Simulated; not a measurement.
# Si: energy landscapes

This session takes Si and sets out to break the symmetry and see whether a relaxation comes back.

Computed with an electronic-structure code (DFT r2SCAN, scalar-relativistic, plane waves, PAW, unless a step's input says otherwise).

1 further run of the same task is left out (set aside as unsound or not needed).

## (1) Starting point

The structure is tetragonal, space group I4/mmm (No. 139). Conventional cell: a = 6.655 Å, b = 6.655 Å, c = 3.844 Å, α = 90.00°, β = 90.00°, γ = 90.00°. Around Si (site symmetry m2m) lie 4 Si at 2.34 to 2.38 Å.

Structure file:

```
CELL_PARAMETERS angstrom
-3.32733 3.32733 1.92188
3.32733 -3.32733 1.92188
3.32733 3.32733 -1.92188
ATOMIC_POSITIONS crystal
Si 0.17875 0.17875 0.35751
Si 0.82125 0.82125 0.64249
Si 0.17875 0.82125 0.00000
Si 0.82125 0.17875 0.00000
```

It goes back to an entry of the Materials Project, which need not be the stable form.

This cell was relaxed beforehand with the same method: volume 21.28 Å³/atom, gap on the mesh 0.48 eV.

## (2) The reference cell

Reference values: F = -2555.7971 eV; pressure 0.02 GPa; largest force 0.004 eV/Å; gap on the mesh 0.44 eV. It was computed beforehand with the settings of the runs below.

## (3) The disturbance

Cell sheared at random, sigma 0.06, atoms nudged by 0.01 Å. Displacements in the unstrained cell, with the mean shift removed:

```tsv
atom	ux (Å)	uy (Å)	uz (Å)
Si1	-0.012	-0.011	-0.004
Si2	-0.003	0.009	0.000
Si3	0.007	-0.001	-0.001
Si4	0.008	0.002	0.005
```

Strain (xx, yy, zz, yz, xz, xy; engineering shear): (0.0314, 0.0896, -0.1210, 0.0064, 0.0405, 0.1362).

## (4) The disturbed cell, one point

Contents of input.yaml:

```yaml
crystal:
  lattice:
    - [-3.1664424612, 3.4049275339, 1.6327193692]
    - [3.2442110092, -3.3926203426, 1.7460518636]
    - [3.6195168532, 3.8456947345, -1.6114120703]
  atoms:
    - { symbol: Si, position: [0.1760484424, 0.1758568212, 0.3541523847] }
    - { symbol: Si, position: [0.8227311457, 0.8209279197, 0.643459078] }
    - { symbol: Si, position: [0.1781959486, 0.8219214617, 0.0008891947] }
    - { symbol: Si, position: [0.8230244633, 0.1812937974, 0.0014993425] }
basis:
  ecutwfc: 500
kpoints:
  mp_grid: { grid: [8, 8, 8] }
hamiltonian:
  xc: r2scan
scf:
  occupations: { method: gaussian, width: 0.05 }
output:
  forces: true
  stress: true
  eigenvalues: true
```

Command:

```
dft run input.yaml --threads 2 --pin off --max-ram 5120MiB --backend cpu --events-out ev --progress --plain --runs-dir out
```

Output, shortened:

```text
Warning: RAYON_NUM_THREADS=2 ignored (pool sized by the plan → 2); use --threads N
[...]
Pseudopotentials: kind: paw
Pseudopotential: Si, paw, valence charge 4, recommended cutoff 500 eV (meta_gga), Si.paw
Functional definition: r2SCAN
[...]
Crystal: 4 atoms, lattice volume = 83.690 Å³
Basis set: ecut = 500 eV, 2115 PW (Γ), exchange–correlation on 144×160×180 points (64 copies of the dense FFT grid, shifted against one another)
Bands: 12, of which v1, the nominal top of the filled ones, is band 8 counted from 1 (7 counted from 0)
Symmetry: 1 space group operations
Space group: P1 (ITA 1), of the structure as read, at distance tolerance 4.4e-5 Å
k-points: 260 of 512 (time reversal used)
[...]
SCF converged after 7 iterations
Free energy (F): -2554.302403 eV
[...]
E sigma→0 (E₀):  -2554.301875 eV
Entropy (-TS):   -0.001056 eV (-0.264 meV/atom)
Fermi energy:    6.184275 eV
[...]
--- Forces (eV/Å), atoms counted from 1 ---
  atom   1  Si    -0.42974633    -0.84939505     0.45191909
  atom   2  Si     0.62044707     0.87691476    -0.43833897
  atom   3  Si     1.71608025    -2.20550790    -0.51991557
  atom   4  Si    -1.90678101     2.17798739     0.50633539
[...]
--- Stress (GPa, compression-positive) ---
       -4.214759      -7.660451      -2.884546
       -7.660451      -8.783946      -0.278175
       -2.884546      -0.278175      27.468896
  P = ⅓ Tr σ = 4.8234 GPa (48.234 kbar)
--- Band table (eV; the first three rows and the last of 260) ---
  k-point 0: bands = ["-6.9594", "-3.6534", "-0.8153", "0.5518", "1.7942", "5.2040", "5.4635", "5.9005", "6.1172", "7.0183", "8.8627", "9.2589"]
[...]
```

Run time: 13 s. Hardware: 2 threads of Intel Xeon 6975P-C (Granite Rapids), shared host; peak memory 0.82 GiB.

(Part 1 of 4 ends here.)
